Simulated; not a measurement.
**Os: response to strain**

Os is deformed so: equal xy, yz and zx engineering shear strains of -3 %. What stress and forces result, by PAW and all-electron datasets made for the crystal?

Program: an electronic-structure code. Level of theory: DFT PBEsol, scalar-relativistic. These are calculated values, not measurements.

6 further runs of the same task are left out: 6 that didn't finish.

### 1 The structure to begin with

The structure is hexagonal, space group P6_3/mmc (No. 194). Conventional cell: a = 2.734 Å, b = 2.734 Å, c = 4.320 Å, α = 90.00°, β = 90.00°, γ = 120.00°. Os (site symmetry -6m2) has 12 Os at 2.68 to 2.73 Å as nearest neighbours.

As a file:

```
CELL_PARAMETERS angstrom
2.73410 0.00000 0.00000
-1.36705 2.36780 0.00000
0.00000 0.00000 4.31970
ATOMIC_POSITIONS crystal
Os 0.33333 0.66667 0.25000
Os 0.66667 0.33333 0.75000
```

Atoms are numbered in the order of the input: Os1, Os2.

### 2 After the deformation

Space group P6_3/mmc before, P-1 after.

### 3 PAW on the default files

Input file input.yaml:

```yaml
crystal:
  lattice:
    - [2.7340999755, -0.0410114996, -0.0410114996]
    - [-1.4025669883, 2.3883057851, -0.0150112507]
    - [-0.0647955, -0.0647955, 4.3197]
  atoms:
    - { symbol: Os, position: [0.3333333333, 0.6666666667, 0.25] }
    - { symbol: Os, position: [0.6666666667, 0.3333333333, 0.75] }
kpoints:
  mp_grid: { grid: [15, 15, 9] }
scf:
  occupations: { method: fermi_dirac, width: 0.05 }
hamiltonian:
  xc: pbesol
  pseudopotentials: { kind: paw }
output:
  forces: true
  stress: true
  eigenvalues: true
  efg: { contact_densities: true }
```

Command:

```console
$ dft run input.yaml --threads 1 --pin off --max-ram 3072MiB --backend cpu --events-out ev --progress --plain --runs-dir out
```

What it wrote, shortened:

```text
Os: output.efg is read without spin–orbit coupling, which moves field gradients at and beside such atoms by some per cent and up to a factor of two; PAW files take it under magnetization.noncollinear and magnetization.spin_orbit
[...]
Pseudopotentials: kind: paw
Pseudopotential: Os, paw, valence charge 16, recommended cutoff 420 eV (normal)
Functional definition: PBEsol
[...]
Crystal: 2 atoms, lattice volume = 27.946 Å³
Basis set: ecut = 420 eV, 559 PW (Γ), exchange–correlation on 40×40×60 points (8 copies of the dense FFT grid, shifted against one another)
Bands: 20, of which v1, the nominal top of the filled ones, is band 16 counted from 1 (15 counted from 0)
Symmetry: 2 space group operations
Space group: P-1 (ITA 2), of the structure as read, at distance tolerance 3.0e-5 Å
k-points: 1013 of 2025
[...]
SCF iter   1: F=—  HF=-22502.062947 eV  |F-HF|=—  |Δ(HF+E_count)|=         —  Δρ=1.09e-2  dr2=1.52e-2  ethr=1.77e-3  ⟨swp⟩=4.8  Hψ=79328  notcnv=0
[...]
SCF iter   6: F=-22502.062015 eV  HF=-22502.062015 eV  |F-HF|=1.43e-8  |Δ(HF+E_count)|=   1.06e-7  Δρ=6.77e-6  dr2=1.94e-8  ethr=3.13e-10  ⟨swp⟩=3.0  Hψ=71883  notcnv=0
[...]
SCF converged after 6 iterations
Free energy (F): -22502.062015 eV
[...]
E sigma→0 (E₀):  -22502.057622 eV
Entropy (-TS):   -0.008787 eV (-4.394 meV/atom)
Fermi energy:    25.866418 eV
[...]
--- Forces (eV/Å), atoms counted from 1 ---
  atom   1  Os     0.13615698     0.00300383     0.04342318
  atom   2  Os    -0.13615698    -0.00300383    -0.04342318
[...]
--- Stress (GPa, compression-positive) ---
       -2.236171       8.439135       8.184669
        8.439135      -1.805481       8.168915
        8.184669       8.168915      -1.046991
  P = ⅓ Tr σ = -1.6962 GPa (-16.962 kbar)
--- PAW observables at the nuclei: V_zz in 10²¹ V/m², potentials from the cell's mean, atoms counted from 1 ---
  atom   1  Os V_zz =    -8.203707   η = 0.4145   by run symmetry: allowed
            electrostatic potential = -15470.039493 V   contact ρ = 10298590.814263 e/Å³
  atom   2  Os V_zz =    -8.203707   η = 0.4145   by run symmetry: allowed
            electrostatic potential = -15470.039493 V   contact ρ = 10298590.814263 e/Å³
--- Band table (eV; the first three rows and the last of 1013) ---
  k-point 0: bands = ["-60.7214", "-60.6024", "-20.7317", "-19.8003", "-19.7559", "-19.6222", "-19.6030", "-19.5139", "14.8805", "18.0474", "22.4791", "22.9900", "23.1441", "23.3596", "23.9317", "24.2468", "24.4768", "25.8825", "27.4760", "27.6415"]
[...]
```

Wall time 23 s (1 thread of Arm Neoverse V2, shared host); peak memory 0.69 GiB.

Read from it: pressure -1.70 GPa; no gap; largest force 0.143 eV/Å; Vzz Os1 -8.20 (η = 0.41) (10²¹ V/m²).

### 4 All-electron PAW on datasets made for the crystal

Edit input.yaml of step 3 so:

```diff
@@ -14,3 +14,3 @@
   xc: pbesol
-  pseudopotentials: { kind: paw }
+  pseudopotentials: { kind: all_electron, datasets: crystal }
 output:
```

Command:

```console
$ dft run input.yaml --threads 1 --pin off --max-ram 3072MiB --backend cpu --events-out ev --progress --plain --runs-dir out
```

What it wrote, shortened:

```text
[...]
band count auto-derived: 13 (N_el = 16.0; filled up to band 8; 12 by the electrons, moments and atoms)
Os: output.efg is read without spin–orbit coupling, which moves field gradients at and beside such atoms by some per cent and up to a factor of two; PAW files take it under magnetization.noncollinear and magnetization.spin_orbit
[...]
Pseudopotentials: kind: all_electron
Pseudopotential: Os, paw, valence charge 30, recommended cutoff 340 eV (normal), Koelling and Harmon's equation, gaussian nucleus
[... 1 set-up line as earlier in the session ...]
[...]
Crystal: 2 atoms, lattice volume = 27.946 Å³
Basis set: ecut = 340 eV, 391 PW (Γ), exchange–correlation on 36×36×54 points (8 copies of the dense FFT grid, shifted against one another)
Bands: 13, of which v1, the nominal top of the filled ones, is band 8 counted from 1 (7 counted from 0)
[... 1 set-up line as earlier in the session ...]
[...]
  atom   1  Os     0.13614090     0.00302233     0.04323754
  atom   2  Os    -0.13614090    -0.00302233    -0.04323754
[...]
--- Stress (GPa, compression-positive) ---
       -2.228950       8.434045       8.179728
        8.434045      -1.798676       8.164187
        8.179728       8.164187      -1.056389
  P = ⅓ Tr σ = -1.6947 GPa (-16.947 kbar)
  It holds what live shells' own plane waves past their cutoff add
--- PAW observables at the nuclei: V_zz in 10²¹ V/m², potentials from the cell's mean, atoms counted from 1 ---
  atom   1  Os V_zz =    -8.300965   η = 0.4126   by run symmetry: allowed
            electrostatic potential = -15467.122370 V   contact ρ = 10292937.038879 e/Å³
  atom   2  Os V_zz =    -8.300965   η = 0.4126   by run symmetry: allowed
            electrostatic potential = -15467.122370 V   contact ρ = 10292937.038879 e/Å³
--- Band table (eV; the first three rows and the last of 1013) ---
  k-point 0: bands = ["21.6127", "24.7743", "29.2047", "29.7162", "29.8696", "30.0850", "30.6570", "30.9720", "31.2023", "32.6083", "34.1998"]
[...]
```

It took 94 s on 1 thread of Arm Neoverse V2, shared host; peak memory 1.5 GiB.

This run gives: pressure -1.69 GPa; no gap; largest force 0.143 eV/Å; Vzz Os1 -8.30 (η = 0.41) (10²¹ V/m²).

### 5 Stress and forces compared

Stress (GPa, compression positive):

```csv
method,xx,yy,zz,yz,xz,xy
PAW,-2.24,-1.81,-1.05,8.17,8.18,8.44
crystal datasets,-2.23,-1.80,-1.06,8.16,8.18,8.43
```

Forces (eV/Å):

```csv
atom,PAW x,PAW y,PAW z,crystal datasets x,crystal datasets y,crystal datasets z
Os1,0.136,0.003,0.043,0.136,0.003,0.043
Os2,-0.136,-0.003,-0.043,-0.136,-0.003,-0.043
```

| method | pressure (GPa) | largest force (eV/Å) | Vzz Os1 (10²¹ V/m²) | SCF cycles, all passes | time |
| --- | --- | --- | --- | --- | --- |
| PAW | -1.70 | 0.143 | -8.20 | 6 | 23 s |
| crystal datasets | -1.69 | 0.143 | -8.30 | 9 | 94 s |

### 6 What came out

| quantity | value |
| --- | --- |
| pressure | PAW -1.70, crystal datasets -1.69 GPa |
| largest shear or deviatoric stress (PAW) | 8.44 GPa |

**Reading.** The largest part of the stress beyond the pressure is 8.44 GPa in size, in the yx component; the atoms are carried along and not relaxed. No run of the undeformed cell stands beside it, so the pressure holds what the given cell had before the change. Spin-orbit coupling is left out, though the cell holds Os; in elements this heavy it can shift bands and gaps by tenths of an eV.
